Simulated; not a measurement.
# CH3ClO2W: single points with varied inputs, part 2 of 2

Gaussian basis; the settings change from run to run.

### 7 PBE-QIDH/def2-mTZVPP

This run has high accuracy.

File in.yaml:

```yaml
crystal:
  periodic: [false, false, false]
  atoms:
    - {symbol: C, position_ang: [-0.957900, -0.284846, 0.511034]}
    - {symbol: W, position_ang: [0.851485, 0.168929, -0.452343]}
    - {symbol: O, position_ang: [2.045549, -0.579701, 0.492572]}
    - {symbol: O, position_ang: [0.762806, -0.636141, -1.943348]}
    - {symbol: Cl, position_ang: [1.135591, 2.409750, -0.653908]}
    - {symbol: H, position_ang: [-0.953914, 0.161858, 1.510105]}
    - {symbol: H, position_ang: [-1.095804, -1.363541, 0.609639]}
    - {symbol: H, position_ang: [-1.787834, 0.123694, -0.073762]}
basis:
  gaussian: {orbitals: def2-mTZVPP}
hamiltonian: {xc: {name: PBE-QIDH}}
accuracy: high
output: {forces: true}
```

The run is started by

```sh
$ dft run in.yaml --threads 4 --pin off --events-out ev --progress --plain --max-ram 10444MiB
```

The log of the run (excerpt; [...] marks lines left out):

```text
Functional definition: PBE-QIDH
  name "PBE-QIDH"
  cite "Brémond, Sancho-García, Pérez-Jiménez & Adamo, J. Chem. Phys. 141, 031101 (2014) doi:10.1063/1.4890314"
  cite "Perdew, Burke & Ernzerhof, Phys. Rev. Lett. 77, 3865 (1996) doi:10.1103/PhysRevLett.77.3865"
[...]
2929 factors; integrals over basis functions are off by at most 4.0e-9 eV
[...]
mean field -19504.36604369 eV, -716.7722315716 hartree, gradient 3.2e-8 eV, S^2 0.000000; 0 other end points of the search recorded, 0 dependent functions left out
8 core orbitals not correlated: weight in the atoms' cores, before any rotation towards them, 1.000 or more for the frozen orbitals, at most 0.000 for the correlated occupied ones
reference -19504.36604485 eV, -716.7722316142 hartree; 20, 20 occupied and 117, 117 virtual orbitals, 2929 factors
second order -35.34999880 eV of doubles, -0.00000000 eV of singles
[...]
Total energy: -19516.14937779 eV, -717.2052611125 hartree
Atom 0 at    -0.957900    -0.284846     0.511034 Å, force    -0.187583    -0.111954     0.101308 eV/Å
Atom 1 at     0.851485     0.168929    -0.452343 Å, force    -0.566963     0.740738     0.281322 eV/Å
Atom 2 at     2.045549    -0.579701     0.492572 Å, force     0.610913    -0.490938     0.411275 eV/Å
Atom 3 at     0.762806    -0.636141    -1.943348 Å, force     0.016148    -0.517252    -0.718076 eV/Å
Atom 4 at     1.135591     2.409750    -0.653908 Å, force     0.064229     0.371880    -0.042421 eV/Å
Atom 5 at    -0.953914     0.161858     1.510105 Å, force    -0.015618    -0.070257    -0.131426 eV/Å
Atom 6 at    -1.095804    -1.363541     0.609639 Å, force    -0.022067     0.142527     0.008191 eV/Å
Atom 7 at    -1.787834     0.123694    -0.073762 Å, force     0.100941    -0.064744     0.089826 eV/Å
Dipole moment:    -0.448758     0.174894     0.232286 e Å
```

It took 42 s on 4 threads of Arm Neoverse N1, shared host; peak memory 0.77 GiB.

Largest force 0.974 eV/Å, dipole 2.57 D.

### 8 wB97X/def2-mTZVPP

This run has atoms shaken by 0.15 Å, a grid of angular degree 11.

File in.yaml:

```yaml
crystal:
  periodic: [false, false, false]
  atoms:
    - {symbol: C, position_ang: [-0.724015, -0.400560, 0.612816]}
    - {symbol: W, position_ang: [0.827257, -0.060046, -0.535386]}
    - {symbol: O, position_ang: [2.001230, -0.671457, 0.469957]}
    - {symbol: O, position_ang: [0.675699, -0.556782, -1.718798]}
    - {symbol: Cl, position_ang: [1.034910, 2.326786, -0.586769]}
    - {symbol: H, position_ang: [-0.704308, 0.088543, 1.116577]}
    - {symbol: H, position_ang: [-1.153675, -1.718981, 0.462886]}
    - {symbol: H, position_ang: [-1.891859, 0.066373, -0.064767]}
basis:
  gaussian: {orbitals: def2-mTZVPP, final_grid: {core_spheres: 5, valence_spheres: 4, degree: 11}}
hamiltonian: {xc: {name: wB97X}}
output: {forces: true}
```

Launched as before.

The log of the run (excerpt; [...] marks lines left out):

```text
Functional definition: wB97X
  name "wB97X"
  cite "Chai & Head-Gordon, J. Chem. Phys. 128, 084106 (2008) doi:10.1063/1.2834918"
  cite "Becke, J. Chem. Phys. 107, 8554 (1997) doi:10.1063/1.475007"
[...]
  # The coefficients of nought are those of the uniform gas.
[...]
      + exact_x_lr(omega)
[...]
      + integral(e_c_pw_opposite_spin*poly(b97_u_opposite, 1, cos1, cos2, cos3, cos4))
1284 factors; their error is unknown
344 factors; integrals over basis functions are off by at most 9.4e-6 eV
[...]
mean field -19513.33723605 eV, -717.1019168099 hartree, gradient 4.5e-5 eV, S^2 0.000000; 0 other end points of the search recorded, 0 dependent functions left out
[...]
reference -19513.33720039 eV, -717.1019154993 hartree; 28, 28 occupied and 117, 117 virtual orbitals, 1284 factors
Total energy: -19513.33720039 eV, -717.1019154993 hartree
Atom 0 at    -0.724015    -0.400560     0.612816 Å, force    -9.751739   -35.206562   -37.387833 eV/Å
Atom 1 at     0.827257    -0.060046    -0.535386 Å, force     4.908133    35.368608    60.647714 eV/Å
Atom 2 at     2.001230    -0.671457     0.469957 Å, force     5.028911    -3.902481     1.702889 eV/Å
Atom 3 at     0.675699    -0.556782    -1.718798 Å, force    -6.490336   -29.540109   -64.130572 eV/Å
Atom 4 at     1.034910     2.326786    -0.586769 Å, force    -0.040530    -0.892718    -0.203632 eV/Å
Atom 5 at    -0.704308     0.088543     1.116577 Å, force     1.044449    30.872218    35.897004 eV/Å
Atom 6 at    -1.153675    -1.718981     0.462886 Å, force     1.578997     4.487940     1.823278 eV/Å
Atom 7 at    -1.891859     0.066373    -0.064767 Å, force     3.722115    -1.186896     1.651151 eV/Å
Dipole moment:    -0.581398    -0.368262    -0.385695 e Å
```

Run time: 3.7 s. Hardware: 4 threads of Arm Neoverse N1, shared host; peak memory 0.43 GiB.

Largest force 70.905 eV/Å, dipole 3.79 D.

### 9 SVWN5/def2-SVP

Options: atoms shaken by 0.03 Å.

File in.yaml:

```yaml
crystal:
  periodic: [false, false, false]
  atoms:
    - {symbol: C, position_ang: [-0.927992, -0.331262, 0.502700]}
    - {symbol: W, position_ang: [0.829596, 0.212310, -0.431534]}
    - {symbol: O, position_ang: [2.050960, -0.627631, 0.481604]}
    - {symbol: O, position_ang: [0.826698, -0.622660, -1.923802]}
    - {symbol: Cl, position_ang: [1.076613, 2.420328, -0.652360]}
    - {symbol: H, position_ang: [-0.948051, 0.146926, 1.472338]}
    - {symbol: H, position_ang: [-1.088074, -1.363578, 0.592516]}
    - {symbol: H, position_ang: [-1.790762, 0.132400, -0.100474]}
basis:
  gaussian: {orbitals: def2-SVP}
hamiltonian: {xc: {name: SVWN5}}
output: {forces: true}
```

The command is unchanged.

The log of the run (excerpt; [...] marks lines left out):

```text
Functional definition: SVWN5
  name "SVWN5"
  cite "Dirac, Proc. Camb. Phil. Soc. 26, 376 (1930) doi:10.1017/S0305004100016108"
  cite "Slater, Phys. Rev. 81, 385 (1951) doi:10.1103/PhysRev.81.385"
  cite "Vosko, Wilk & Nusair, Can. J. Phys. 58, 1200 (1980) doi:10.1139/p80-159"
[...]
1120 factors; their error is unknown
[...]
mean field -19442.99518284 eV, -714.5168940339 hartree, gradient 2.4e-5 eV, S^2 0.000000; 0 other end points of the search recorded, 0 dependent functions left out
[...]
reference -19442.99524273 eV, -714.5168962349 hartree; 28, 28 occupied and 79, 79 virtual orbitals, 1120 factors
Total energy: -19442.99524273 eV, -714.5168962349 hartree
Atom 0 at    -0.927992    -0.331262     0.502700 Å, force    -0.704855     2.491914    -1.666919 eV/Å
Atom 1 at     0.829596     0.212310    -0.431534 Å, force     1.695839    -2.447809     0.404190 eV/Å
Atom 2 at     2.050960    -0.627631     0.481604 Å, force    -1.162231     1.186667    -0.541131 eV/Å
Atom 3 at     0.826698    -0.622660    -1.923802 Å, force    -0.370056     0.395641     0.096387 eV/Å
Atom 4 at     1.076613     2.420328    -0.652360 Å, force     0.096145     0.803015    -0.016903 eV/Å
Atom 5 at    -0.948051     0.146926     1.472338 Å, force     0.049303     0.367017     1.101007 eV/Å
Atom 6 at    -1.088074    -1.363578     0.592516 Å, force    -0.318429    -2.305348     0.201696 eV/Å
Atom 7 at    -1.790762     0.132400    -0.100474 Å, force     0.714285    -0.491097     0.421673 eV/Å
Dipole moment:    -0.578199     0.310650     0.267359 e Å
```

Wall time 1.2 s (4 threads of Arm Neoverse N1, shared host); peak memory 0.43 GiB.

Largest force 3.080 eV/Å, dipole 3.40 D.

### 10 wB97M-V/def2-mTZVP

Options: atoms shaken by 0.15 Å.

File in.yaml:

```yaml
crystal:
  periodic: [false, false, false]
  atoms:
    - {symbol: C, position_ang: [-1.050307, -0.222131, 0.521651]}
    - {symbol: W, position_ang: [0.776910, 0.136842, -0.555331]}
    - {symbol: O, position_ang: [2.244547, -0.372453, 0.254259]}
    - {symbol: O, position_ang: [0.981444, -0.403666, -1.929287]}
    - {symbol: Cl, position_ang: [1.367891, 2.523324, -0.606024]}
    - {symbol: H, position_ang: [-1.097915, 0.065389, 1.630764]}
    - {symbol: H, position_ang: [-0.924711, -1.473820, 0.808767]}
    - {symbol: H, position_ang: [-2.103699, 0.259511, -0.179510]}
basis:
  gaussian: {orbitals: def2-mTZVP}
hamiltonian: {xc: {name: wB97M-V}}
output: {forces: true}
```

The command is unchanged.

The log of the run (excerpt; [...] marks lines left out):

```text
Functional definition: wB97M-V
  name "wB97M-V"
  cite "Mardirossian & Head-Gordon, J. Chem. Phys. 144, 214110 (2016) doi:10.1063/1.4952647"
  cite "Becke, J. Chem. Phys. 107, 8554 (1997) doi:10.1063/1.475007"
  cite "Vydrov & Van Voorhis, J. Chem. Phys. 133, 244103 (2010) doi:10.1063/1.3521275"
  # Of w^i u^j: cxij and so on, Table III.
[...]
  gx(w, u) = 1 - cx + cx01*u + cx10*w
  gss(w, u) = css00 + css04*u^4 + css10*w + css20*w^2 + css43*w^4*u^3
  gos(w, u) = cos00 + cos10*w + (cos20 + cos21*u)*w^2 + (cos60 + cos61*u)*w^6
[...]
      + integral(e_c_pw_mod_opposite_spin*gos(b97_w_opposite, b97_u_opposite)) + vv10(b, c)
1299 factors; integrals over basis functions are off by at most 1.2e-3 eV
353 factors; integrals over basis functions are off by at most 1.0e-5 eV
[...]
mean field -19525.20156814 eV, -717.5379229723 hartree, gradient 1.8e-5 eV, S^2 0.000000; 0 other end points of the search recorded, 0 dependent functions left out
[...]
reference -19525.20162009 eV, -717.5379248813 hartree; 28, 28 occupied and 106, 106 virtual orbitals, 1299 factors
Total energy: -19525.20162009 eV, -717.5379248813 hartree
Atom 0 at    -1.050307    -0.222131     0.521651 Å, force    -1.780874    -2.218891     0.180926 eV/Å
Atom 1 at     0.776910     0.136842    -0.555331 Å, force     1.689528    10.689896    20.094361 eV/Å
Atom 2 at     2.244547    -0.372453     0.254259 Å, force    -2.371054    -0.168604    -0.471103 eV/Å
Atom 3 at     0.981444    -0.403666    -1.929287 Å, force     1.409192    -7.871752   -18.714616 eV/Å
Atom 4 at     1.367891     2.523324    -0.606024 Å, force    -0.889054    -1.741874    -0.194427 eV/Å
Atom 5 at    -1.097915     0.065389     1.630764 Å, force     0.148160     0.501731    -1.800921 eV/Å
Atom 6 at    -0.924711    -1.473820     0.808767 Å, force    -1.299472     2.994412    -1.541382 eV/Å
Atom 7 at    -2.103699     0.259511    -0.179510 Å, force     3.093574    -2.184918     2.447162 eV/Å
Dipole moment:    -0.704823    -0.264526    -0.003414 e Å
```

Wall time 16 s (4 threads of Arm Neoverse N1, shared host); peak memory 0.49 GiB.

Largest force 22.823 eV/Å, dipole 3.62 D.

### 11 All runs side by side

```csv
level,charge,multiplicity,geometry,functions,energy (eV),time
wB97/def2-TZVP,0,1,relaxed,188,-19534.532,15 s
revPBE/def2-mTZVPP,0,1,relaxed,145,-19533.295,2.7 s
wB97/x2c-TZVPPall,-1,2,relaxed,274,-457150.240,75 s
revPBE0/def2-SVPD,0,1,relaxed,152,-19521.334,7 s
HF/def2-TZVPD,0,1,"relaxed, point charge",233,-19468.449,23 s
PBE-QIDH/def2-mTZVPP,0,1,relaxed,145,-19516.149,42 s
wB97X/def2-mTZVPP,0,1,shaken,145,-19513.337,3.7 s
SVWN5/def2-SVP,0,1,shaken,107,-19442.995,1.2 s
wB97M-V/def2-mTZVP,0,1,shaken,134,-19525.202,16 s
```

### 12 Outcome

What follows sums up all 2 parts.

| quantity | value |
| --- | --- |
| runs | 9 |
| quickest | SVWN5/def2-SVP, 1.2 s |
| slowest | wB97/x2c-TZVPPall, 75 s |
| spread of total energies, same state and geometry | 18.4 eV |
| dipole, same state and geometry | 2.57 to 2.67 D |

In words: Run time spans a factor of 60, from SVWN5/def2-SVP to wB97/x2c-TZVPPall. The jobs differ in tasks and options as well as level. Total energies at one charge and spin differ by 18 eV between levels, so only differences within one level mean anything. At the PBE0-D4/def2-TZVP geometry and in the same state, runs without warnings or point charges leave forces up to 1.95 eV/Å (revPBE/def2-mTZVPP), against 70.9 eV/Å where the atoms were moved.
